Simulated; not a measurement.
# EuMg2Fe (P-3m1): equation of state

How stiff is EuMg2Fe in PBE, and what volume does it want? The cell is scaled to several volumes.

Everything below comes from runs of the program. Logs are shortened: lines on timing, memory, paths and dates and some standing lists are left out, and cuts for length are marked.

### Step 1. Starting point

Symmetry: P-3m1, No. 164, trigonal system. The conventional cell has a = 4.842 Å, b = 4.842 Å, c = 5.138 Å, α = 90.00°, β = 90.00°, γ = 120.00°. Around Eu (site symmetry -3m) lie 2 Fe at 2.57 Å. Around Fe (site symmetry -3m) lie 2 Eu at 2.57 Å and 6 Mg at 2.80 Å. Mg (site symmetry 3m) is surrounded by 3 Fe at 2.80 Å and 3 Mg at 2.80 Å.

The cell comes from a database or a generator and needn't be the stable form of this composition.

### Step 2. Single point, PBE, collinear spin, ferromagnetic start, 24.51 Å³/atom (volume scaled by 0.94)

File input.yaml:

```yaml
crystal:
  lattice:
    - [4.7429264139, 0.0, 0.0]
    - [-2.371463207, 4.1074947628, 0.0]
    - [0.0, 0.0, 5.0329576724]
  atoms:
    - { symbol: Eu, position: [0.0, 0.0, 0.5], spin: 7.0 }
    - { symbol: Fe, position: [0.0, 0.0, 0.0], spin: 3.0 }
    - { symbol: Mg, position: [0.3333333333, 0.6666666667, 0.02156] }
    - { symbol: Mg, position: [0.6666666667, 0.3333333333, 0.97844] }
hamiltonian:
  xc: pbe
  pseudopotentials: { kind: paw }
magnetization:
  spin_polarized: true
kpoints:
  mp_grid: { grid: [6, 6, 5] }
scf:
  occupations: { method: fermi_dirac, width: 0.05 }
output:
  forces: true
  stress: true
  eigenvalues: true
```

Potentials or basis: built-in PAW.

Launch:

```
dft run input.yaml --threads 2 --pin off --max-ram 5120MiB --backend cpu --events-out ev --progress --plain --runs-dir out
```

Output:

```text
Warning: RAYON_NUM_THREADS=2 ignored (pool sized by the plan → 2); use --threads N
Engine: dft, x86_64-unknown-linux-gnu
Pseudopotentials: kind: paw
Pseudopotential: Eu, paw, valence charge 17, recommended cutoff 420 eV (normal), Eu.paw
Pseudopotential: Fe, paw, valence charge 16, recommended cutoff 420 eV (normal), Fe.paw
Pseudopotential: Mg, paw, valence charge 10, recommended cutoff 420 eV (normal), Mg.paw
Functional definition: PBE
  parameter kappa = 0.804
  parameter beta = 0.06672455060314922
  exchange = pbe_x(kappa = kappa, mu = beta*pi^2/3)
  correlation = pbe_c(beta = beta)
Crystal: 4 atoms, lattice volume = 98.050 Å³
Basis set: ecut = 420 eV, 1907 PW (Γ), exchange–correlation on 64×64×72 points (8 copies of the dense FFT grid, shifted against one another)
Bands: 38, of which v1, the nominal top of the filled ones, is band 27 counted from 1 (26 counted from 0)
Symmetry: 12 space group operations
Space group: P-3m1 (ITA 164), of the structure as read, at distance tolerance 4.6e-5 Å
Magnetic group: BNS 164.85 (UNI 1315), of the structure as read, at distance tolerance 4.6e-5 Å
k-points: 27 of 180
Non-local potential: Eu, projectors of the file, l = 0: 3, l = 1: 2, l = 2: 2, l = 3: 3
Non-local potential: Fe, projectors of the file, l = 0: 3, l = 1: 2, l = 2: 3, l = 3: 1
Non-local potential: Mg, projectors of the file, l = 0: 3, l = 1: 2, l = 2: 1
PAW form: soft (Blöchl's): semilocal exchange-correlation on the pseudo side does not see the compensation charge
PAW one-centre angular grid: Eu, 590 points (default); XC on 64 Gauss nodes
PAW one-centre angular grid: Fe, 590 points (default); XC on 64 Gauss nodes
PAW one-centre angular grid: Mg, 110 points (default); XC on 64 Gauss nodes
Initial density: superposition of atomic densities (chi_scale 0.1, normalization cell)
Starting moments: Σ|m| = 10 μB on 2 of 4 sites
Initial wavefunctions: pseudopotential atomic-orbital guess
Functional: x = pbe(κ = 0.804, μ = 0.2195149727645171), c = pbe(β = 0.06672455060314922)
SCF iter   1: F=—  HF=-17092.089734 eV  |F-HF|=—  |Δ(HF+E_count)|=         —  Δρ=7.91e-2 (↑5.89e-2 ↓7.91e-2)  dr2=5.25e0  dr2_m=3.98e0  M=7.853 μB ∫|m|=8.034 μB  β_m=0.30  ethr=3.10e-3  ⟨swp⟩=6.3  Hψ=7681  notcnv=0
Mixer restart at iter 1: flushing history
preconditioner: auto → Kerker (q_TF=auto, 2.462 Å⁻¹)  [metal: Δε(μ)=0.004 eV  Ē_g=4.659 eV  σ=0.050 eV  W_gap=0.02  n_scr=20 (ndim 8)  ℏωp=17.2 eV  f_vac=0.000  D(μ)=8.95/eV (n_scr^D=120)]
spin=Collinear: Kerker preconditioning applied to the charge; magnetization (m = ρ↑ − ρ↓) channel mixes plain (no charge-response kernel on spin).
SCF iter   2: F=—  HF=-17092.933194 eV  |F-HF|=—  |Δ(HF+E_count)|=   8.43e-1  Δρ=6.37e-2 (↑5.16e-2 ↓6.37e-2)  dr2=3.70e0  dr2_m=2.78e0  M=7.642 μB ∫|m|=7.806 μB  β_m=0.51  ethr=3.10e-3  ⟨swp⟩=2.2  Hψ=3342  notcnv=0  defer=97
SCF iter   3: F=—  HF=-17093.629060 eV  |F-HF|=—  |Δ(HF+E_count)|=   6.96e-1  Δρ=5.49e-2 (↑3.52e-2 ↓5.49e-2)  dr2=1.49e0  dr2_m=1.73e0  M=6.536 μB ∫|m|=7.208 μB  β_m=0.50  ethr=3.10e-3  ⟨swp⟩=3.1  Hψ=3425  notcnv=0  defer=99
SCF iter   4: F=—  HF=-17091.897159 eV  |F-HF|=—  |Δ(HF+E_count)|=    1.73e0  Δρ=2.50e-2 (↑2.50e-2 ↓1.94e-2)  dr2=1.63e0  dr2_m=8.44e-2  M=5.871 μB ∫|m|=8.250 μB  β_m=0.70  ethr=2.82e-3  ⟨swp⟩=3.3  Hψ=4476  notcnv=0  defer=96
SCF iter   5: F=—  HF=-17093.159540 eV  |F-HF|=—  |Δ(HF+E_count)|=    1.26e0  Δρ=2.14e-2 (↑2.14e-2 ↓5.55e-3)  dr2=9.36e-1  dr2_m=1.03e-1  M=5.557 μB ∫|m|=8.746 μB  β_m=0.85  ethr=2.82e-3  ⟨swp⟩=2.6  Hψ=3278  notcnv=0  defer=85
SCF iter   6: F=—  HF=-17093.540171 eV  |F-HF|=—  |Δ(HF+E_count)|=   3.81e-1  Δρ=1.87e-2 (↑1.87e-2 ↓7.34e-3)  dr2=1.09e0  dr2_m=3.73e-2  M=5.314 μB ∫|m|=9.220 μB  β_m=0.75  ethr=1.77e-3  ⟨swp⟩=2.5  Hψ=3189  notcnv=0  defer=85
[... 26 lines left out ...]
SCF iter  30: F=—  HF=-17093.563710 eV  |F-HF|=—  |Δ(HF+E_count)|=   7.52e-8  Δρ=5.59e-6 (↑5.59e-6 ↓2.81e-6)  dr2=7.48e-8  dr2_m=6.95e-9  M=5.473 μB ∫|m|=9.208 μB  β_m=0.96  ethr=1.90e-10  ⟨swp⟩=2.0  Hψ=3440  notcnv=0  defer=86
SCF iter  31: F=—  HF=-17093.563710 eV  |F-HF|=—  |Δ(HF+E_count)|=   1.07e-8  Δρ=6.20e-6 (↑6.20e-6 ↓5.32e-6)  dr2=8.57e-8  dr2_m=1.32e-9  M=5.473 μB ∫|m|=9.208 μB  β_m=0.69  ethr=1.41e-10  ⟨swp⟩=2.0  Hψ=3420  notcnv=0  defer=86
SCF iter  32: F=-17093.563710 eV  HF=-17093.563710 eV  |F-HF|=2.43e-8  |Δ(HF+E_count)|=   1.87e-9  Δρ=5.34e-6 (↑5.34e-6 ↓7.50e-7)  dr2=2.88e-8  dr2_m=6.09e-9  M=5.473 μB ∫|m|=9.208 μB  ethr=1.41e-10  ⟨swp⟩=8.0  Hψ=8490  notcnv=0
SCF 1 converged in 32 iterations: F = -17093.563710 eV  dr2 = 2.88e-8
Symmetry: 4 space group operations
k-points: 55 of 180
Initial density: read from a saved state, or passed on in memory by an earlier SCF of this step, an earlier step, the calling program or the single point that the run made first
Starting moments: Σ|m| = 10 μB on 2 of 4 sites; this step starts from the density that it was given
Initial wavefunctions: those read from a saved state, or passed on in memory by an earlier step or the calling program
iter 1 solved again at ethr=5.42e-11 eV; its pass at ethr=1.89e-6 eV (dr2=2.87e-8 eV) is discarded
SCF iter   1: F=—  HF=-17093.563710 eV  |F-HF|=—  |Δ(HF+E_count)|=         —  Δρ=5.34e-6 (↑5.34e-6 ↓7.50e-7)  dr2=2.87e-8  dr2_m=6.09e-9  M=5.473 μB ∫|m|=9.208 μB  ethr=5.42e-11  ⟨swp⟩=1.0  Hψ=19241  notcnv=0
preconditioner: auto → Kerker (q_TF=auto, 2.462 Å⁻¹)  [metal: Δε(μ)=0.009 eV  Ē_g=6.728 eV  σ=0.050 eV  W_gap=0.04  n_scr=20 (ndim 8)  ℏωp=18.4 eV  f_vac=0.000  D(μ)=5.93/eV (n_scr^D=70)]
spin=Collinear: Kerker preconditioning applied to the charge; magnetization (m = ρ↑ − ρ↓) channel mixes plain (no charge-response kernel on spin).
SCF iter   2: F=—  HF=-17093.563721 eV  |F-HF|=—  |Δ(HF+E_count)|=   1.18e-5  Δρ=4.71e-5 (↑4.71e-5 ↓4.38e-5)  dr2=1.33e-5  dr2_m=4.90e-7  M=5.469 μB ∫|m|=9.209 μB  ethr=1.89e-6  ⟨swp⟩=1.0  Hψ=13068  notcnv=0
SCF iter   3: F=—  HF=-17093.563932 eV  |F-HF|=—  |Δ(HF+E_count)|=   2.10e-4  Δρ=5.72e-5 (↑4.89e-5 ↓5.72e-5)  dr2=5.95e-6  dr2_m=7.18e-7  M=5.489 μB ∫|m|=9.211 μB  ethr=2.82e-8  ⟨swp⟩=1.3  Hψ=12391  notcnv=0
SCF iter   4: F=—  HF=-17093.563937 eV  |F-HF|=—  |Δ(HF+E_count)|=   5.53e-6  Δρ=1.22e-5 (↑1.22e-5 ↓5.12e-6)  dr2=1.49e-7  dr2_m=1.52e-8  M=5.490 μB ∫|m|=9.211 μB  ethr=1.71e-8  ⟨swp⟩=1.2  Hψ=9609  notcnv=0
SCF iter   5: F=-17093.563937 eV  HF=-17093.563937 eV  |F-HF|=1.09e-10  |Δ(HF+E_count)|=   6.08e-8  Δρ=1.11e-6 (↑1.11e-6 ↓8.58e-7)  dr2=1.24e-9  dr2_m=7.28e-10  M=5.490 μB ∫|m|=9.211 μB  ethr=1.89e-10  ⟨swp⟩=1.2  Hψ=11495  notcnv=0
SCF iter   6: F=-17093.563937 eV  HF=-17093.563937 eV  |F-HF|=1.09e-10  |Δ(HF+E_count)|=  2.18e-11  Δρ=1.11e-6 (↑1.11e-6 ↓8.58e-7)  dr2=1.23e-9  dr2_m=7.32e-10  M=5.490 μB ∫|m|=9.211 μB  ethr=2.33e-12  ⟨swp⟩=1.1  Hψ=14769  notcnv=0
SCF 2 converged in 6 iterations: F = -17093.563937 eV  dr2 = 1.23e-9
an SCF along what the orbitals of the run's state read of its open shells (or to have them read: on a GPU, or by another smearing), with 8 of the crystal's symmetry operations given up (55 k-points in place of 27), reached no lower state that the run goes on to. This is no proof of a minimum
SCF converged after 32 iterations
Magnetization: 5.4729 μB (29.2364 up, 23.7636 down)
Absolute magnetization: 9.2085 μB (∫|ρ↑−ρ↓|, with the PAW one-centre terms)
Spin contamination: 1.5616 ħ² per cell (⟨S²⟩ above its minimum at these occupations)
Per-site moments (μB) at R_I (Å): [(6.524187846662956, 1.0380475199325), (-1.808397659712327, 1.0380475199325), (0.029542678926692597, 1.1304475661641784), (0.029542678926692795, 1.1304475661641784)]
Free energy (F): -17093.563710 eV
Harris-Foulkes:  -17093.563710 eV  (|F-HF|=2.43e-8)
Internal energy: -17093.518389 eV  (E = F + TS)
E sigma→0 (E₀):  -17093.541049 eV
Entropy (-TS):   -0.045321 eV (-11.330 meV/atom)
Fermi energy:    8.319319 eV
--- Per-component energies (eV) ---
  E_band       = -1076.771989
  E_kinetic    = 864.544671
  E_local      = -8991.286310  (includes V_loc(G=0)·N_el)
  E_nonlocal   = 873.075211
  E_hartree    = 3590.467378
  E_xc         = -355.438503
  E_vxc        = -432.478466  (∫ρ·V_xc dr)
  E_paw        = -8334.505874  (= ΣΔE_a)
  E_vpaw       = -571.576718  (= ΣTr[D̂ρ^β])
  E_aug_tail   = 0.000864  (compensation charges beyond the density's cutoff)
  E_ewald      = -4740.375826
  E_smearing   = -0.045321  (= −TS)
  E_closure    = -0.000000  (closes the sum)
  Σ components = -17093.563710   (vs F -17093.563710, Δ=0.00e0)
--- Forces (eV/Å), atoms counted from 1 ---
  atom   1  Eu     0.00000000     0.00000000     0.00000000
  atom   2  Fe     0.00000000    -0.00000000     0.00000000
  atom   3  Mg     0.00000000    -0.00000000    -0.03746319
  atom   4  Mg    -0.00000000     0.00000000     0.03746319
  max |Σ_I F_I| component: 1.32e-31 eV/Å
--- Stress (GPa, compression-positive) ---
        2.996378      -0.000000       0.000000
       -0.000000       2.996378       0.000000
        0.000000       0.000000      -0.048833
  P = ⅓ Tr σ = 1.9813 GPa (19.813 kbar)
--- Band table (eV; the first three rows and the last of 54) ---
  k-point 0 ↑: bands = ["-77.0338", "-66.9104", "-66.8987", "-43.2856", "-43.1156", "-43.1156", "-33.6982", "-33.6863", "-33.6726", "-33.6726", "-33.6163", "-33.6163", "-33.0292", "-11.9368", "-11.6937", "-11.6937", "2.2505", "6.9461", "7.3419", "7.3419", "7.4266", "7.4266", "7.4753", "7.5650", "7.5650", "7.6877", "7.6877", "7.8117", "7.8936", "8.2793", "8.8626", "10.3939", "10.3939", "10.8548", "10.8548", "12.2822", "12.7071", "12.7071"]
  k-point 1 ↑: bands = ["-77.0338", "-66.9104", "-66.8987", "-43.2864", "-43.1156", "-43.1156", "-33.6983", "-33.6863", "-33.6726", "-33.6726", "-33.6163", "-33.6163", "-33.0251", "-11.9792", "-11.6948", "-11.6948", "2.4993", "6.7512", "7.1666", "7.3105", "7.3105", "7.3572", "7.3572", "7.7840", "7.7840", "7.8148", "7.8268", "7.8413", "7.8413", "7.8937", "10.0367", "10.2019", "10.2019", "10.3168", "10.3168", "12.5054", "13.1735", "13.1736"]
  k-point 2 ↑: bands = ["-77.0338", "-66.9104", "-66.8987", "-43.2877", "-43.1156", "-43.1156", "-33.6984", "-33.6863", "-33.6726", "-33.6726", "-33.6163", "-33.6163", "-33.0184", "-12.0469", "-11.6967", "-11.6967", "3.0390", "5.5404", "7.2194", "7.2692", "7.2692", "7.3423", "7.3423", "7.8196", "7.8938", "7.9669", "7.9669", "8.3990", "8.3990", "8.8366", "9.2594", "9.2594", "10.1254", "10.1254", "10.2951", "12.5886", "12.5886", "13.1639"]
  k-point 26 ↓: bands = ["-79.0518", "-66.8950", "-66.8950", "-45.1483", "-45.1483", "-45.1412", "-33.6774", "-33.6774", "-33.6707", "-33.6356", "-33.6356", "-33.6014", "-29.9864", "-9.8632", "-9.4181", "-9.4181", "5.3451", "5.3451", "5.8387", "6.4502", "6.4502", "6.9434", "6.9434", "7.3154", "9.1342", "9.1342", "9.9099", "11.9832", "12.2261", "12.2490", "12.2490", "12.3419", "12.3419", "12.5726", "12.7223", "13.4824", "13.4824", "13.8303"]
```

Wall time 39 s (2 threads of AMD EPYC 9R45 (Zen 5), shared host); peak memory 1.2 GiB.

Results:

```yaml
Free_energy: -17093.5637 eV
Pressure: 2.0 GPa
Largest_force: 0.037 eV/Å
Band_gap_on_the_k_mesh: none (metal or under the smearing width)
Net_moment: 5.47 μB per cell
Absolute_moment: 9.21 μB per cell
Site_moments: Eu +6.52; Fe -1.81; Mg +0.03 μB
```

Caveat: spin-orbit coupling is left out, which moves the levels of the heavy elements; without U or exact exchange the f levels are misplaced, which can close gaps and shift moments and volumes; the starting moments weren't kept.

### Step 3. Single point, PBE, collinear spin, ferromagnetic start, 25.03 Å³/atom (volume scaled by 0.96)

input.yaml, as its differences from that of step 2:

```diff
@@ -2,5 +2,5 @@
   lattice:
-    - [4.7429264139, 0.0, 0.0]
-    - [-2.371463207, 4.1074947628, 0.0]
-    - [0.0, 0.0, 5.0329576724]
+    - [4.7763284047, 0.0, 0.0]
+    - [-2.3881642023, 4.1364217353, 0.0]
+    - [0.0, 0.0, 5.0684022041]
   atoms:
```

Potentials or basis: built-in PAW.

Launch:

```
dft run input.yaml --threads 2 --pin off --max-ram 5120MiB --backend cpu --events-out ev --progress --plain --runs-dir out
```

Wall time 32 s (2 threads of AMD EPYC 9R45 (Zen 5), shared host); peak memory 1.2 GiB.

Results (log left out):

- Free energy: -17093.5843 eV
- Pressure: 1.2 GPa
- Largest force: 0.041 eV/Å
- Band gap on the k mesh: none (metal or under the smearing width)
- Net moment: 5.37 μB per cell
- Absolute moment: 9.29 μB per cell
- Site moments: Eu +6.54; Fe -1.89; Mg +0.03 μB

Caveat: spin-orbit coupling is left out, which moves the levels of the heavy elements; without U or exact exchange the f levels are misplaced, which can close gaps and shift moments and volumes; the starting moments weren't kept.

### Step 4. Single point, PBE, collinear spin, ferromagnetic start, 25.56 Å³/atom (volume scaled by 0.98)

input.yaml, as its differences from that of step 3:

```diff
@@ -2,5 +2,5 @@
   lattice:
-    - [4.7763284047, 0.0, 0.0]
-    - [-2.3881642023, 4.1364217353, 0.0]
-    - [0.0, 0.0, 5.0684022041]
+    - [4.8092696415, 0.0, 0.0]
+    - [-2.4046348208, 4.1649496832, 0.0]
+    - [0.0, 0.0, 5.1033578066]
   atoms:
```

Launch:

```
dft run input.yaml --threads 2 --pin off --max-ram 5120MiB --backend cpu --events-out ev --progress --plain --runs-dir out
```

Run time: 41 s. Hardware: 2 threads of AMD EPYC 9R45 (Zen 5), shared host; peak memory 1.2 GiB.

Results (log left out):

| Quantity | Value |
| --- | --- |
| Free energy | -17093.5950 eV |
| Pressure | 0.5 GPa |
| Largest force | 0.044 eV/Å |
| Band gap on the k mesh | none (metal or under the smearing width) |
| Net moment | 5.30 μB per cell |
| Absolute moment | 9.36 μB per cell |
| Site moments | Eu +6.56; Fe -1.96; Mg +0.03 μB |

Caveat: spin-orbit coupling is left out, which moves the levels of the heavy elements; without U or exact exchange the f levels are misplaced, which can close gaps and shift moments and volumes; the starting moments weren't kept.

### Step 5. Single point, PBE, collinear spin, ferromagnetic start, 26.08 Å³/atom

input.yaml, as its differences from that of step 4:

```diff
@@ -2,5 +2,5 @@
   lattice:
-    - [4.8092696415, 0.0, 0.0]
-    - [-2.4046348208, 4.1649496832, 0.0]
-    - [0.0, 0.0, 5.1033578066]
+    - [4.8417656924, 0.0, 0.0]
+    - [-2.4208828462, 4.1930920888, 0.0]
+    - [0.0, 0.0, 5.137841]
   atoms:
```

Launch:

```
dft run input.yaml --threads 2 --pin off --max-ram 5120MiB --backend cpu --events-out ev --progress --plain --runs-dir out
```

It took 41 s on 2 threads of AMD EPYC 9R45 (Zen 5), shared host; peak memory 1.2 GiB.

It converged, with:

```yaml
Free_energy: -17093.5965 eV
Pressure: -0.2 GPa
Largest_force: 0.047 eV/Å
Band_gap_on_the_k_mesh: none (metal or under the smearing width)
Net_moment: 5.24 μB per cell
Absolute_moment: 9.42 μB per cell
Site_moments: Eu +6.57; Fe -2.02; Mg +0.03 μB
```

Caveat: spin-orbit coupling is left out, which moves the levels of the heavy elements; without U or exact exchange the f levels are misplaced, which can close gaps and shift moments and volumes; the starting moments weren't kept.

### Step 6. Single point, PBE, collinear spin, ferromagnetic start, 26.60 Å³/atom (volume scaled by 1.02)

input.yaml, as its differences from that of step 5:

```diff
@@ -2,5 +2,5 @@
   lattice:
-    - [4.8417656924, 0.0, 0.0]
-    - [-2.4208828462, 4.1930920888, 0.0]
-    - [0.0, 0.0, 5.137841]
+    - [4.8738313003, 0.0, 0.0]
+    - [-2.4369156502, 4.2208617199, 0.0]
+    - [0.0, 0.0, 5.1718674287]
   atoms:
```

Potentials or basis: built-in PAW.

Launch:

```
dft run input.yaml --threads 2 --pin off --max-ram 5120MiB --backend cpu --events-out ev --progress --plain --runs-dir out
```

Run time: 8 s. Hardware: 2 threads of AMD EPYC 9R45 (Zen 5), shared host; peak memory 0.61 GiB.

Results (log left out):

| Quantity | Value |
| --- | --- |
| Free energy | -17093.5895 eV |
| Pressure | -0.8 GPa |
| Largest force | 0.051 eV/Å |
| Band gap on the k mesh | none (metal or under the smearing width) |
| Net moment | 5.19 μB per cell |
| Absolute moment | 9.48 μB per cell |
| Site moments | Eu +6.59; Fe -2.08; Mg +0.03 μB |

Caveat: spin-orbit coupling is left out, which moves the levels of the heavy elements; without U or exact exchange the f levels are misplaced, which can close gaps and shift moments and volumes; the starting moments weren't kept.

### Step 7. Single point, PBE, collinear spin, ferromagnetic start, 27.12 Å³/atom (volume scaled by 1.04)

input.yaml, as its differences from that of step 6:

```diff
@@ -2,5 +2,5 @@
   lattice:
-    - [4.8738313003, 0.0, 0.0]
-    - [-2.4369156502, 4.2208617199, 0.0]
-    - [0.0, 0.0, 5.1718674287]
+    - [4.9054804423, 0.0, 0.0]
+    - [-2.4527402212, 4.2482706809, 0.0]
+    - [0.0, 0.0, 5.2054519245]
   atoms:
```

Launch:

```
dft run input.yaml --threads 2 --pin off --max-ram 5120MiB --backend cpu --events-out ev --progress --plain --runs-dir out
```

It took 9.2 s on 2 threads of AMD EPYC 9R45 (Zen 5), shared host; peak memory 0.62 GiB.

The run converged. Its results:

| Item | Value |
| --- | --- |
| Free energy | -17093.5749 eV |
| Pressure | -1.4 GPa |
| Largest force | 0.053 eV/Å |
| Band gap on the k mesh | none (metal or under the smearing width) |
| Net moment | 5.14 μB per cell |
| Absolute moment | 9.54 μB per cell |
| Site moments | Eu +6.60; Fe -2.13; Mg +0.03 μB |

Caveat: spin-orbit coupling is left out, which moves the levels of the heavy elements; without U or exact exchange the f levels are misplaced, which can close gaps and shift moments and volumes; the starting moments weren't kept.

### Step 8. Single point, PBE, collinear spin, ferromagnetic start, 27.64 Å³/atom (volume scaled by 1.06)

input.yaml, as its differences from that of step 7:

```diff
@@ -2,5 +2,5 @@
   lattice:
-    - [4.9054804423, 0.0, 0.0]
-    - [-2.4527402212, 4.2482706809, 0.0]
-    - [0.0, 0.0, 5.2054519245]
+    - [4.9367263831, 0.0, 0.0]
+    - [-2.4683631916, 4.2753304593, 0.0]
+    - [0.0, 0.0, 5.2386085632]
   atoms:
```

Launch:

```
dft run input.yaml --threads 2 --pin off --max-ram 5120MiB --backend cpu --events-out ev --progress --plain --runs-dir out
```

It took 7.9 s on 2 threads of AMD EPYC 9R45 (Zen 5), shared host; peak memory 0.62 GiB.

Results (log left out):

* Free energy: -17093.5533 eV
* Pressure: -1.9 GPa
* Largest force: 0.056 eV/Å
* Band gap on the k mesh: none (metal or under the smearing width)
* Net moment: 5.10 μB per cell
* Absolute moment: 9.59 μB per cell
* Site moments: Eu +6.62; Fe -2.17; Mg +0.03 μB

Caveat: spin-orbit coupling is left out, which moves the levels of the heavy elements; without U or exact exchange the f levels are misplaced, which can close gaps and shift moments and volumes; the starting moments weren't kept.

### Step 9. Equation of state, PBE, collinear spin, ferromagnetic start

Potentials or basis: built-in PAW.

This step only gathers the single runs of the series.

What came out:

```
Equilibrium volume                        : 25.90 Å³/atom
Bulk modulus at fixed shape and positions : 33 GPa
Pressure derivative of the bulk modulus   : 3.4
```

Energy against volume, from the lowest point:
```tsv
volume (Å³/atom)	energy (meV/atom)
24.512	8.19
25.034	3.04
25.556	0.37
26.077	0.00
26.599	1.75
27.120	5.41
27.642	10.81
```

Caveat: the cell was scaled at fixed shape and fractional positions, which overstates the stiffness of a crystal with free parameters, most of all of layers and chains; spin-orbit coupling is left out, which moves the levels of the heavy elements; without U or exact exchange the f levels are misplaced, which can close gaps and shift moments and volumes. The state reached can hang on the start; a lower one may exist.
